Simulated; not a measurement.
# Ge7I: one candidate of a structure search, part 2 of 3

The task: take a trial cell of Ge7I to zero force and stress.

DFT PBE, scalar-relativistic, plane waves, PAW.

## Step 3: Relaxation on the finer mesh

input.yaml: that of step 2 with these lines changed.

```diff
@@ -17,3 +17,3 @@
 kpoints:
-  mp_grid: { grid: [4, 4, 4] }
+  mp_grid: { grid: [8, 8, 8] }
 hamiltonian:
@@ -22,3 +22,2 @@
   occupations: { method: gaussian, width: 0.1 }
-  lower_state_search: "off"
 output:
@@ -27 +26,10 @@
   eigenvalues: true
+  write_density: true
+  write_potential: true
+  elf: true
+  volumetric_format: npy
+relax:
+  adjacent_minimum: "off"
+  f_tol: 0.01
+  max_steps: 80
+  cell: { stress_tol: 0.05 }
```

Launch:

```sh
$ dft run input.yaml --threads 1 --pin off --max-ram 2048MiB --backend cpu --events-out ev --progress --plain --runs-dir out
```

The log of the run:

```text
Warning: RAYON_NUM_THREADS=1 ignored (pool sized by the plan → 1); use --threads N
Engine: dft, aarch64-unknown-linux-gnu
Pseudopotentials: kind: paw
Pseudopotential: Ge, paw, valence charge 14, recommended cutoff 420 eV (normal), Ge.paw
Pseudopotential: I, paw, valence charge 17, recommended cutoff 420 eV (normal), I.paw
Functional definition: PBE
  parameter kappa = 0.804
  parameter beta = 0.06672455060314922
  exchange = pbe_x(kappa = kappa, mu = beta*pi^2/3)
  correlation = pbe_c(beta = beta)
Crystal: 8 atoms, lattice volume = 183.875 Å³
Basis set: ecut = 420 eV, 3647 PW (Γ), exchange–correlation on 90×90×90 points (8 copies of the dense FFT grid, shifted against one another)
Bands: 69, of which v1, the nominal top of the filled ones, is band 58 counted from 1 (57 counted from 0)
Symmetry: 48 space group operations
Space group: Fm-3m (ITA 225), of the structure as read, at distance tolerance 5.7e-5 Å
k-points: 29 of 512
Non-local potential: Ge, projectors of the file, l = 0: 2, l = 1: 2, l = 2: 3, l = 3: 1
Non-local potential: I, projectors of the file, l = 0: 2, l = 1: 2, l = 2: 2, l = 3: 2
PAW form: soft (Blöchl's): semilocal exchange-correlation on the pseudo side does not see the compensation charge
PAW one-centre angular grid: Ge, 590 points (default); XC on 64 Gauss nodes
PAW one-centre angular grid: I, 590 points (default); XC on 64 Gauss nodes
Initial density: superposition of atomic densities (neutral atoms: chi_scale 0, normalization atom), corrected by the library's trained network
Initial wavefunctions: pseudopotential atomic-orbital guess
Functional: x = pbe(κ = 0.804, μ = 0.2195149727645171), c = pbe(β = 0.06672455060314922)
SCF iter   1: F=—  HF=-37573.736407 eV  |F-HF|=—  |Δ(HF+E_count)|=         —  Δρ=1.46e-3  dr2=4.01e-3  ethr=1.77e-3  ⟨swp⟩=8.1  Hψ=7730  notcnv=0
preconditioner: auto → Kerker (q_TF=auto, 2.523 Å⁻¹)  [metal: Δε(μ)=0.039 eV  Ē_g=20.650 eV  σ=0.100 eV  W_gap=0.21  n_scr=58 (ndim 8)  ℏωp=28.1 eV  f_vac=0.000  D(μ)=5.34/eV (n_scr^D=26)]
SCF iter   2: F=—  HF=-37573.733725 eV  |F-HF|=—  |Δ(HF+E_count)|=   2.68e-3  Δρ=1.06e-3  dr2=1.44e-3  ethr=3.49e-6  ⟨swp⟩=2.0  Hψ=3947  notcnv=0  defer=2
SCF iter   3: F=—  HF=-37573.733727 eV  |F-HF|=—  |Δ(HF+E_count)|=   1.24e-6  Δρ=5.35e-4  dr2=5.21e-4  ethr=1.26e-6  ⟨swp⟩=2.0  Hψ=2880  notcnv=0  defer=2
SCF iter   4: F=—  HF=-37573.733803 eV  |F-HF|=—  |Δ(HF+E_count)|=   7.62e-5  Δρ=1.75e-4  dr2=4.36e-5  ethr=4.53e-7  ⟨swp⟩=2.0  Hψ=2339  notcnv=0  defer=2
SCF iter   5: F=—  HF=-37573.733816 eV  |F-HF|=—  |Δ(HF+E_count)|=   1.34e-5  Δρ=5.86e-5  dr2=5.68e-6  ethr=3.79e-8  ⟨swp⟩=2.0  Hψ=3518  notcnv=0  defer=2
SCF iter   6: F=—  HF=-37573.733816 eV  |F-HF|=—  |Δ(HF+E_count)|=   2.51e-7  Δρ=2.10e-5  dr2=5.10e-7  ethr=4.94e-9  ⟨swp⟩=2.0  Hψ=3389  notcnv=0  defer=2
SCF iter   7: F=-37573.733816 eV  HF=-37573.733816 eV  |F-HF|=3.85e-8  |Δ(HF+E_count)|=   5.64e-7  Δρ=8.45e-6  dr2=8.23e-8  ethr=8.70e-11  ⟨swp⟩=13.1  Hψ=16516  notcnv=0
SCF 1 converged in 7 iterations: F = -37573.733816 eV  dr2 = 8.23e-8
relax step   1: F+E_penalty+E_count = -37573.73381589 eV  Δ(F+E_penalty+E_count) = +0.000e0 eV  max|allowed force component| = 1.670e-28 eV/Å  Δτ_max = 0.0000 Å  P = -2.745 GPa  Ω = 183.875 Å³  (7 SCF iters, dr2 threshold 1.00e-7 eV, accepted)
Crystal: 8 atoms, lattice volume = 171.151 Å³
Basis set: ecut = 420 eV, 3383 PW (Γ), exchange–correlation on 90×90×90 points (8 copies of the dense FFT grid, shifted against one another)
Initial density: handed on by an earlier stage of this run
Initial wavefunctions: those handed on with the density
iter 1 solved again at ethr=8.95e-5 eV; its pass at ethr=3.10e-3 eV (dr2=1.03e-1 eV) is discarded
SCF iter   1: F=—  HF=-37573.854214 eV  |F-HF|=—  |Δ(HF+E_count)|=         —  Δρ=3.69e-3  dr2=1.03e-1  ethr=8.95e-5  ⟨swp⟩=1.5  Hψ=9422  notcnv=0
preconditioner: auto → Kerker (q_TF=auto, 2.553 Å⁻¹)  [metal: Δε(μ)=0.013 eV  Ē_g=20.857 eV  σ=0.100 eV  W_gap=0.08  n_scr=58 (ndim 8)  ℏωp=29.1 eV  f_vac=0.000  D(μ)=4.55/eV (n_scr^D=26)]
SCF iter   2: F=—  HF=-37573.837604 eV  |F-HF|=—  |Δ(HF+E_count)|=   1.66e-2  Δρ=2.22e-3  dr2=4.03e-2  ethr=8.95e-5  ⟨swp⟩=1.0  Hψ=2002  notcnv=0
SCF iter   3: F=—  HF=-37573.827417 eV  |F-HF|=—  |Δ(HF+E_count)|=   1.02e-2  Δρ=5.86e-4  dr2=8.78e-4  ethr=3.50e-5  ⟨swp⟩=2.0  Hψ=2386  notcnv=0
SCF iter   4: F=—  HF=-37573.827368 eV  |F-HF|=—  |Δ(HF+E_count)|=   4.85e-5  Δρ=3.12e-4  dr2=1.95e-4  ethr=7.64e-7  ⟨swp⟩=2.0  Hψ=3539  notcnv=0
SCF iter   5: F=—  HF=-37573.827384 eV  |F-HF|=—  |Δ(HF+E_count)|=   1.60e-5  Δρ=1.17e-4  dr2=3.23e-5  ethr=1.69e-7  ⟨swp⟩=2.0  Hψ=3286  notcnv=0
SCF iter   6: F=—  HF=-37573.827369 eV  |F-HF|=—  |Δ(HF+E_count)|=   1.50e-5  Δρ=3.47e-5  dr2=3.00e-6  ethr=2.80e-8  ⟨swp⟩=2.0  Hψ=3655  notcnv=0
SCF iter   7: F=-37573.827370 eV  HF=-37573.827370 eV  |F-HF|=5.05e-8  |Δ(HF+E_count)|=   8.97e-7  Δρ=8.03e-6  dr2=1.45e-7  ethr=6.96e-10  ⟨swp⟩=11.7  Hψ=14709  notcnv=0
SCF 2 converged in 7 iterations: F = -37573.827370 eV  dr2 = 1.45e-7
  Residual-converged pass: ⟨swp⟩=1.0  Hψ=2117  notcnv=0  max |occ|·‖R‖ = 7.0e-9 eV (tolerance 1.0e-8 eV)  dr2=1.45e-7  dr2_onsite=7.55e-9  max |Δocc| = 1.1e-10
relax step   2: F+E_penalty+E_count = -37573.82736981 eV  Δ(F+E_penalty+E_count) = -9.355e-2 eV  max|allowed force component| = 2.613e-29 eV/Å  Δτ_max = 0.0000 Å  P = +0.688 GPa  Ω = 171.151 Å³  energy of the carried Pulay correction = +2.074e-3 eV  (7 SCF iters, dr2 threshold 8.00e-7 eV, accepted)
Crystal: 8 atoms, lattice volume = 173.557 Å³
iter 1 solved again at ethr=3.70e-6 eV; its pass at ethr=3.10e-3 eV (dr2=4.25e-3 eV) is discarded
SCF iter   1: F=—  HF=-37573.832548 eV  |F-HF|=—  |Δ(HF+E_count)|=         —  Δρ=7.43e-4  dr2=4.27e-3  ethr=3.70e-6  ⟨swp⟩=1.3  Hψ=9181  notcnv=0
preconditioner: auto → Kerker (q_TF=auto, 2.547 Å⁻¹)  [metal: Δε(μ)=0.043 eV  Ē_g=20.796 eV  σ=0.100 eV  W_gap=0.24  n_scr=58 (ndim 8)  ℏωp=28.9 eV  f_vac=0.000  D(μ)=4.36/eV (n_scr^D=26)]
SCF iter   2: F=—  HF=-37573.831866 eV  |F-HF|=—  |Δ(HF+E_count)|=   6.82e-4  Δρ=4.52e-4  dr2=1.71e-3  ethr=3.70e-6  ⟨swp⟩=1.0  Hψ=2002  notcnv=0
SCF iter   3: F=—  HF=-37573.831435 eV  |F-HF|=—  |Δ(HF+E_count)|=   4.31e-4  Δρ=1.17e-4  dr2=3.22e-5  ethr=1.49e-6  ⟨swp⟩=2.0  Hψ=2484  notcnv=0
SCF iter   4: F=—  HF=-37573.831465 eV  |F-HF|=—  |Δ(HF+E_count)|=   2.97e-5  Δρ=6.04e-5  dr2=7.94e-6  ethr=2.80e-8  ⟨swp⟩=2.0  Hψ=3523  notcnv=0
SCF iter   5: F=—  HF=-37573.831463 eV  |F-HF|=—  |Δ(HF+E_count)|=   1.85e-6  Δρ=2.10e-5  dr2=1.26e-6  ethr=6.90e-9  ⟨swp⟩=2.0  Hψ=3334  notcnv=0
SCF iter   6: F=-37573.831463 eV  HF=-37573.831463 eV  |F-HF|=1.84e-8  |Δ(HF+E_count)|=   3.45e-7  Δρ=4.45e-6  dr2=4.89e-8  ethr=6.96e-10  ⟨swp⟩=10.8  Hψ=14413  notcnv=0
SCF 3 converged in 6 iterations: F = -37573.831463 eV  dr2 = 4.89e-8
relax step   3: F+E_penalty+E_count = -37573.83146289 eV  Δ(F+E_penalty+E_count) = -4.093e-3 eV  max|allowed force component| = 3.892e-29 eV/Å  Δτ_max = 0.0000 Å  P = -0.079 GPa  Ω = 173.557 Å³  energy of the carried Pulay correction = +1.671e-3 eV  (6 SCF iters, dr2 threshold 8.00e-7 eV, accepted)
Crystal: 8 atoms, lattice volume = 173.307 Å³
iter 1 solved again at ethr=3.44e-8 eV; its pass at ethr=3.10e-3 eV (dr2=3.95e-5 eV) is discarded
SCF iter   1: F=—  HF=-37573.831540 eV  |F-HF|=—  |Δ(HF+E_count)|=         —  Δρ=7.53e-5  dr2=4.31e-5  ethr=3.44e-8  ⟨swp⟩=2.0  Hψ=8865  notcnv=0
preconditioner: auto → Kerker (q_TF=auto, 2.548 Å⁻¹)  [metal: Δε(μ)=0.035 eV  Ē_g=20.804 eV  σ=0.100 eV  W_gap=0.19  n_scr=58 (ndim 8)  ℏωp=28.9 eV  f_vac=0.000  D(μ)=4.41/eV (n_scr^D=26)]
SCF iter   2: F=—  HF=-37573.831546 eV  |F-HF|=—  |Δ(HF+E_count)|=   5.70e-6  Δρ=4.53e-5  dr2=1.70e-5  ethr=3.44e-8  ⟨swp⟩=1.1  Hψ=2006  notcnv=0
SCF iter   3: F=—  HF=-37573.831527 eV  |F-HF|=—  |Δ(HF+E_count)|=   1.84e-5  Δρ=1.19e-5  dr2=3.22e-7  ethr=1.47e-8  ⟨swp⟩=2.0  Hψ=2485  notcnv=0
SCF iter   4: F=—  HF=-37573.831567 eV  |F-HF|=—  |Δ(HF+E_count)|=   4.02e-5  Δρ=6.21e-6  dr2=8.40e-8  ethr=2.80e-10  ⟨swp⟩=2.0  Hψ=3524  notcnv=0
SCF iter   5: F=-37573.831567 eV  HF=-37573.831567 eV  |F-HF|=6.63e-9  |Δ(HF+E_count)|=   1.49e-8  Δρ=2.21e-6  dr2=1.43e-8  ethr=1.34e-11  ⟨swp⟩=7.0  Hψ=12923  notcnv=0
SCF 4 converged in 5 iterations: F = -37573.831567 eV  dr2 = 1.43e-8
relax step   4: F+E_penalty+E_count = -37573.83156730 eV  Δ(F+E_penalty+E_count) = -1.044e-4 eV  max|allowed force component| = 2.753e-29 eV/Å  Δτ_max = 0.0000 Å  P = -0.002 GPa  Ω = 173.307 Å³  energy of the carried Pulay correction = +1.712e-3 eV  (5 SCF iters, dr2 threshold 1.54e-8 eV, accepted)
Initial wavefunctions: pseudopotential atomic-orbital guess (no wavefunctions were taken with the density)
iter 1 solved again at ethr=1.22e-7 eV; its pass at ethr=3.10e-3 eV (dr2=1.40e-4 eV) is discarded
SCF iter   1: F=—  HF=-37573.829746 eV  |F-HF|=—  |Δ(HF+E_count)|=         —  Δρ=3.27e-5  dr2=4.21e-7  ethr=1.22e-7  ⟨swp⟩=3.0  Hψ=13527  notcnv=0
preconditioner: auto → Kerker (q_TF=auto, 2.548 Å⁻¹)  [metal: Δε(μ)=0.035 eV  Ē_g=20.804 eV  σ=0.100 eV  W_gap=0.20  n_scr=58 (ndim 8)  ℏωp=28.9 eV  f_vac=0.000  D(μ)=4.40/eV (n_scr^D=26)]
SCF iter   2: F=—  HF=-37573.829780 eV  |F-HF|=—  |Δ(HF+E_count)|=   3.39e-5  Δρ=3.10e-5  dr2=7.50e-7  ethr=3.66e-10  ⟨swp⟩=2.0  Hψ=3670  notcnv=0
SCF iter   3: F=—  HF=-37573.829781 eV  |F-HF|=—  |Δ(HF+E_count)|=   2.53e-7  Δρ=1.29e-5  dr2=1.46e-7  ethr=3.66e-10  ⟨swp⟩=3.0  Hψ=3807  notcnv=0
SCF iter   4: F=—  HF=-37573.829781 eV  |F-HF|=—  |Δ(HF+E_count)|=   5.03e-8  Δρ=1.77e-6  dr2=5.04e-9  ethr=1.27e-10  ⟨swp⟩=3.0  Hψ=3621  notcnv=0
SCF iter   5: F=—  HF=-37573.829781 eV  |F-HF|=—  |Δ(HF+E_count)|=   1.89e-9  Δρ=4.15e-7  dr2=4.09e-10  ethr=4.38e-12  ⟨swp⟩=2.0  Hψ=3520  notcnv=0
SCF iter   6: F=-37573.829781 eV  HF=-37573.829781 eV  |F-HF|=1.46e-11  |Δ(HF+E_count)|=  4.37e-11  Δρ=1.21e-7  dr2=3.27e-11  ethr=1.00e-12  ⟨swp⟩=7.2  Hψ=10138  notcnv=0
SCF 5 converged in 6 iterations: F = -37573.829781 eV  dr2 = 3.27e-11
relax step   5: F+E_penalty+E_count = -37573.82978051 eV  Δ(F+E_penalty+E_count) = +1.787e-3 eV  max|allowed force component| = 2.393e-29 eV/Å  Δτ_max = 0.0000 Å  P = +0.002 GPa  Ω = 173.307 Å³  stress off target by 1.78e-3 GPa  SCF on the basis re-selected at this cell (its energy is not comparable with the rows above)  (6 SCF iters)
basis re-selected at this cell: Δ(F+E_penalty+E_count) = +1.787e-3 eV, ΔP = +0.004 GPa vs the last step (what re-selecting the basis moved, of the pressure what is left beyond the Pulay correction that the steps carried, after the strain that the cell walked since its last selection, with what the two solves' SCF thresholds leave and, on support functions, any second-order correction that the steps lacked; it is no measure of the basis error at this ecutwfc). This SCF's stress stands 1.78e-3 GPa from its target on what of the cell is left free (relax.cell.stress_tol is 5.00e-2 GPa) and its largest allowed force component is 2.39e-29 eV/Å (relax.f_tol is 1.00e-2 eV/Å): within both
SCF converged after 6 iterations
Free energy (F): -37573.829781 eV
Harris-Foulkes:  -37573.829781 eV  (|F-HF|=1.46e-11)
Internal energy: -37573.807763 eV  (E = F + TS)
E sigma→0 (E₀):  -37573.818772 eV
Entropy (-TS):   -0.022018 eV (-2.752 meV/atom)
Fermi energy:    10.279932 eV
--- Per-component energies (eV) ---
  E_band       = -1214.389124
  E_kinetic    = 954.452652
  E_local      = -16948.790618  (includes V_loc(G=0)·N_el)
  E_nonlocal   = 2805.953428
  E_hartree    = 7546.596015
  E_xc         = -655.066913
  E_vxc        = -576.894828  (∫ρ·V_xc dr)
  E_paw        = -18920.010848  (= ΣΔE_a)
  E_vpaw       = -2542.304306  (= ΣTr[D̂ρ^β])
  E_aug_tail   = 0.002312  (compensation charges beyond the density's cutoff)
  E_ewald      = -12356.943790
  E_smearing   = -0.022018  (= −TS)
  E_closure    = -0.000000  (closes the sum)
  Σ components = -37573.829781   (vs F -37573.829781, Δ=0.00e0)
--- Forces (eV/Å), atoms counted from 1 ---
  atom   1  Ge     0.00000000     0.00000000     0.00000000
  atom   2  Ge     0.00000000    -0.00000000     0.00000000
  atom   3  Ge     0.00000000     0.00000000    -0.00000000
  atom   4  Ge     0.00000000    -0.00000000     0.00000000
  atom   5  Ge     0.00000000    -0.00000000    -0.00000000
  atom   6  Ge     0.00000000    -0.00000000    -0.00000000
  atom   7  Ge     0.00000000    -0.00000000     0.00000000
  atom   8  I     -0.00000000     0.00000000     0.00000000
  max |Σ_I F_I| component: 1.54e-28 eV/Å
--- Stress (GPa, compression-positive) ---
        0.001784       0.000000       0.000000
        0.000000       0.001784       0.000000
        0.000000       0.000000       0.001784
  P = ⅓ Tr σ = 0.0018 GPa (0.018 kbar)
--- Band table (eV; the first three rows and the last of 29) ---
  k-point 0: bands = ["-36.3936", "-36.3936", "-36.3927", "-36.3927", "-36.3927", "-14.5785", "-14.5704", "-14.5704", "-14.5704", "-14.5550", "-14.5550", "-14.5514", "-14.5514", "-14.5514", "-14.5507", "-14.5507", "-14.5507", "-14.5362", "-14.5362", "-14.5277", "-14.5160", "-14.5160", "-14.5160", "-14.5004", "-14.4963", "-14.4963", "-14.4963", "-14.4915", "-14.4915", "-14.4915", "-14.4822", "-14.4822", "-14.4559", "-14.4559", "-14.4559", "-14.4122", "-14.4122", "-14.4079", "-14.4079", "-14.4079", "-4.5954", "-0.6247", "2.3940", "2.3940", "2.3940", "3.7538", "3.8805", "3.8805", "3.8805", "4.2894", "4.2894", "5.4063", "6.1400", "6.1400", "6.1400", "11.0660", "11.0660", "11.0660", "12.3276", "12.3276", "12.3276", "14.8521", "14.8521", "14.8521", "15.5558", "15.5558", "15.7993", "15.9275", "15.9275"]
  k-point 1: bands = ["-36.3936", "-36.3936", "-36.3927", "-36.3927", "-36.3927", "-14.5772", "-14.5693", "-14.5685", "-14.5685", "-14.5540", "-14.5540", "-14.5514", "-14.5513", "-14.5513", "-14.5496", "-14.5496", "-14.5492", "-14.5366", "-14.5366", "-14.5263", "-14.5166", "-14.5147", "-14.5147", "-14.5017", "-14.4972", "-14.4955", "-14.4955", "-14.4936", "-14.4936", "-14.4917", "-14.4823", "-14.4823", "-14.4579", "-14.4579", "-14.4567", "-14.4130", "-14.4130", "-14.4093", "-14.4086", "-14.4086", "-4.5684", "-0.6401", "1.9350", "2.3556", "2.3556", "3.5324", "3.7123", "3.7123", "4.3610", "4.4036", "4.4036", "5.7174", "6.4951", "6.4951", "6.5680", "10.5351", "10.9548", "10.9548", "11.9109", "11.9109", "12.4126", "14.1943", "14.6598", "14.6598", "15.3777", "15.3777", "15.6677", "15.8303", "15.8303"]
  k-point 2: bands = ["-36.3936", "-36.3936", "-36.3927", "-36.3927", "-36.3927", "-14.5735", "-14.5667", "-14.5638", "-14.5638", "-14.5534", "-14.5519", "-14.5519", "-14.5506", "-14.5506", "-14.5464", "-14.5464", "-14.5430", "-14.5375", "-14.5375", "-14.5224", "-14.5180", "-14.5115", "-14.5115", "-14.5058", "-14.4998", "-14.4995", "-14.4995", "-14.4931", "-14.4931", "-14.4921", "-14.4826", "-14.4826", "-14.4632", "-14.4632", "-14.4585", "-14.4160", "-14.4160", "-14.4127", "-14.4098", "-14.4098", "-4.5001", "-0.6801", "1.2679", "2.3018", "2.3018", "3.1517", "3.3005", "3.3005", "4.8542", "4.8542", "5.1119", "6.5737", "7.1965", "7.1965", "7.5544", "9.5053", "10.3640", "10.3640", "11.7161", "11.7161", "12.6641", "12.8692", "13.7818", "13.7818", "14.5223", "14.5223", "14.9782", "15.0569", "15.9065"]
  k-point 28: bands = ["-36.3936", "-36.3936", "-36.3927", "-36.3927", "-36.3927", "-14.5603", "-14.5580", "-14.5580", "-14.5513", "-14.5506", "-14.5502", "-14.5502", "-14.5465", "-14.5397", "-14.5397", "-14.5393", "-14.5385", "-14.5322", "-14.5322", "-14.5198", "-14.5187", "-14.5187", "-14.5138", "-14.5095", "-14.5070", "-14.5070", "-14.4973", "-14.4902", "-14.4902", "-14.4902", "-14.4851", "-14.4848", "-14.4817", "-14.4817", "-14.4627", "-14.4226", "-14.4202", "-14.4186", "-14.4160", "-14.4160", "-4.3343", "0.0865", "0.0865", "0.2356", "2.1587", "3.1167", "3.3989", "3.3989", "6.4633", "6.4633", "6.5677", "7.7722", "8.4424", "8.4424", "8.5995", "8.9119", "10.2491", "10.6145", "10.6145", "10.6753", "11.5935", "11.5935", "12.0825", "12.2201", "12.3340", "12.4692", "12.6401", "12.6401", "14.5673"]
--- Relaxed structure (4 steps of the walk, 4 accepted, 1 SCFs on fresh bases) ---
  F+E_penalty+E_count = -37573.82978051 eV   max|allowed force component| = 2.393e-29 eV/Å   (the final SCF, on the basis selected at the relaxed cell)
  cell:  # Å, volume = 173.3067 Å³
    - [1.2483661480594195e-33, 4.425154605437323, 4.425154605437323]
    - [4.425154605437323, -1.7833802115134574e-34, 4.425154605437323]
    - [4.425154605437323, 4.425154605437323, -8.152595252632945e-34]
  atoms:
    - { symbol: Ge, position: [0.5, 0.5, 0.5] }
    - { symbol: Ge, position: [-6.694973669633875e-35, -6.694973669633875e-35, 0.5] }
    - { symbol: Ge, position: [0.5, 0.0, 0.5] }
    - { symbol: Ge, position: [0.0, 0.5, 0.5] }
    - { symbol: Ge, position: [0.5, 0.5, 0.0] }
    - { symbol: Ge, position: [0.0, 0.5, 0.0] }
    - { symbol: Ge, position: [0.5, 0.0, 0.0] }
    - { symbol: I, position: [2.5247582772709008e-34, -2.0180286230306193e-34, -1.0934692538914682e-34] }
```

Run time: 2.2 min. Hardware: 1 thread of Arm Neoverse V1, shared host; peak memory 0.62 GiB.

Relaxation path:

| step | energy from step 1 (eV/cell) | largest force component (eV/Å) | pressure (GPa) | volume (Å³) |
| --- | --- | --- | --- | --- |
| 1 | 0.0000 | 0.0000 | -2.75 | 183.88 |
| 2 | -0.0936 | 0.0000 | 0.69 | 171.15 |
| 3 | -0.0976 | 0.0000 | -0.08 | 173.56 |
| 4 | -0.0978 | 0.0000 | 0.00 | 173.31 |
| 5 | -0.0960 | 0.0000 | 0.00 | 173.31 |

Step 1 is the start. Step 5 repeats the geometry before it on a plane-wave basis chosen anew for that cell, so its energy need not be comparable with the rows above.

Lengths and angles in the start's conventional setting:

|  | before | after | change |
| --- | --- | --- | --- |
| a (Å) | 9.027 | 8.850 | -2.0 % |
| b (Å) | 9.027 | 8.850 | -2.0 % |
| c (Å) | 9.027 | 8.850 | -2.0 % |
| volume (Å³/atom) | 22.98 | 21.66 | -5.7 % |
| shortest distance (Å) | 3.191 | 3.129 | -2.0 % |
| space group (0.01 Å) | Fm-3m | Fm-3m | same |

The run keeps the 48 symmetry operations of the start, so it could not have lowered the symmetry.

The maps below are laid out on this run's own conventional cell (a, b, c = 8.850, 8.850, 8.850 Å).

Density in a lattice plane of the grid's cell (edges 8.85 and 8.85 Å, at 0.000 of the third edge), which holds Ge and I.

Values in e/Å³, 12 rows by 12 columns:
```
 1.86  0.61  0.15  0.12  0.13  0.34  1.11  0.33  0.13  0.12  0.15  0.62
 0.18  0.15  0.33  1.05  0.35  0.13  0.12  0.13  0.34  1.05  0.34  0.15
 0.06  0.12  1.05 44.69  1.05  0.12  0.06  0.12  1.05 44.69  1.05  0.12
 0.12  0.13  0.35  1.05  0.33  0.15  0.18  0.15  0.34  1.05  0.34  0.13
 1.11  0.34  0.13  0.12  0.15  0.61  1.86  0.62  0.15  0.12  0.13  0.33
56.31  1.11  0.12  0.06  0.18  1.86 19.00  1.86  0.18  0.06  0.12  1.11
 1.11  0.33  0.13  0.12  0.15  0.62  1.86  0.61  0.15  0.12  0.13  0.34
 0.12  0.13  0.34  1.05  0.34  0.15  0.18  0.15  0.33  1.05  0.35  0.13
 0.06  0.12  1.05 44.69  1.05  0.12  0.06  0.12  1.05 44.69  1.05  0.12
 0.18  0.15  0.34  1.05  0.34  0.13  0.12  0.13  0.35  1.05  0.33  0.15
 1.86  0.62  0.15  0.12  0.13  0.33  1.11  0.34  0.13  0.12  0.15  0.61
19.00  1.86  0.18  0.06  0.12  1.11 56.31  1.11  0.12  0.06  0.18  1.86
```
Columns run along the first of these edges and rows up along the second, over one cell in 12 and 12 even steps from the bottom left corner. Atoms in the plane (fractional): Ge at (0.00, 0.50), Ge at (0.50, 0.00), Ge at (0.25, 0.75), Ge at (0.75, 0.25), Ge at (0.25, 0.25), Ge at (0.75, 0.75), I at (0.00, 0.00), I at (0.50, 0.50).

ELF in the same plane.

Values, 12 rows by 12 columns:
```
0.57 0.63 0.24 0.25 0.26 0.43 0.37 0.43 0.26 0.25 0.24 0.63
0.39 0.24 0.37 0.36 0.45 0.26 0.29 0.26 0.45 0.36 0.37 0.24
0.08 0.25 0.36 0.04 0.36 0.25 0.08 0.25 0.36 0.04 0.36 0.25
0.29 0.26 0.45 0.36 0.37 0.24 0.39 0.24 0.37 0.36 0.45 0.26
0.37 0.43 0.26 0.25 0.24 0.63 0.57 0.63 0.24 0.25 0.26 0.43
0.05 0.37 0.29 0.08 0.39 0.57 0.81 0.57 0.39 0.08 0.29 0.37
0.37 0.43 0.26 0.25 0.24 0.63 0.57 0.63 0.24 0.25 0.26 0.43
0.29 0.26 0.45 0.36 0.37 0.24 0.39 0.24 0.37 0.36 0.45 0.26
0.08 0.25 0.36 0.04 0.36 0.25 0.08 0.25 0.36 0.04 0.36 0.25
0.39 0.24 0.37 0.36 0.45 0.26 0.29 0.26 0.45 0.36 0.37 0.24
0.57 0.63 0.24 0.25 0.26 0.43 0.37 0.43 0.26 0.25 0.24 0.63
0.81 0.57 0.39 0.08 0.29 0.37 0.05 0.37 0.29 0.08 0.39 0.57
```
Columns run along the first of these edges and rows up along the second, over one cell in 12 and 12 even steps from the bottom left corner. Atoms in the plane (fractional): Ge at (0.00, 0.50), Ge at (0.50, 0.00), Ge at (0.25, 0.75), Ge at (0.75, 0.25), Ge at (0.25, 0.25), Ge at (0.75, 0.75), I at (0.00, 0.00), I at (0.50, 0.50).

Both are smooth fields of the valence electrons: close to the nuclei they are not physical.

Outside the cores ELF peaks at 0.63 in the shell around I, 1.1 Å from I; 0.63 beside I, off the lines to its neighbours, 1.1 Å from I; 0.46 on the Ge–Ge line, 1.1 Å from Ge.

[end of part 2 of 3]
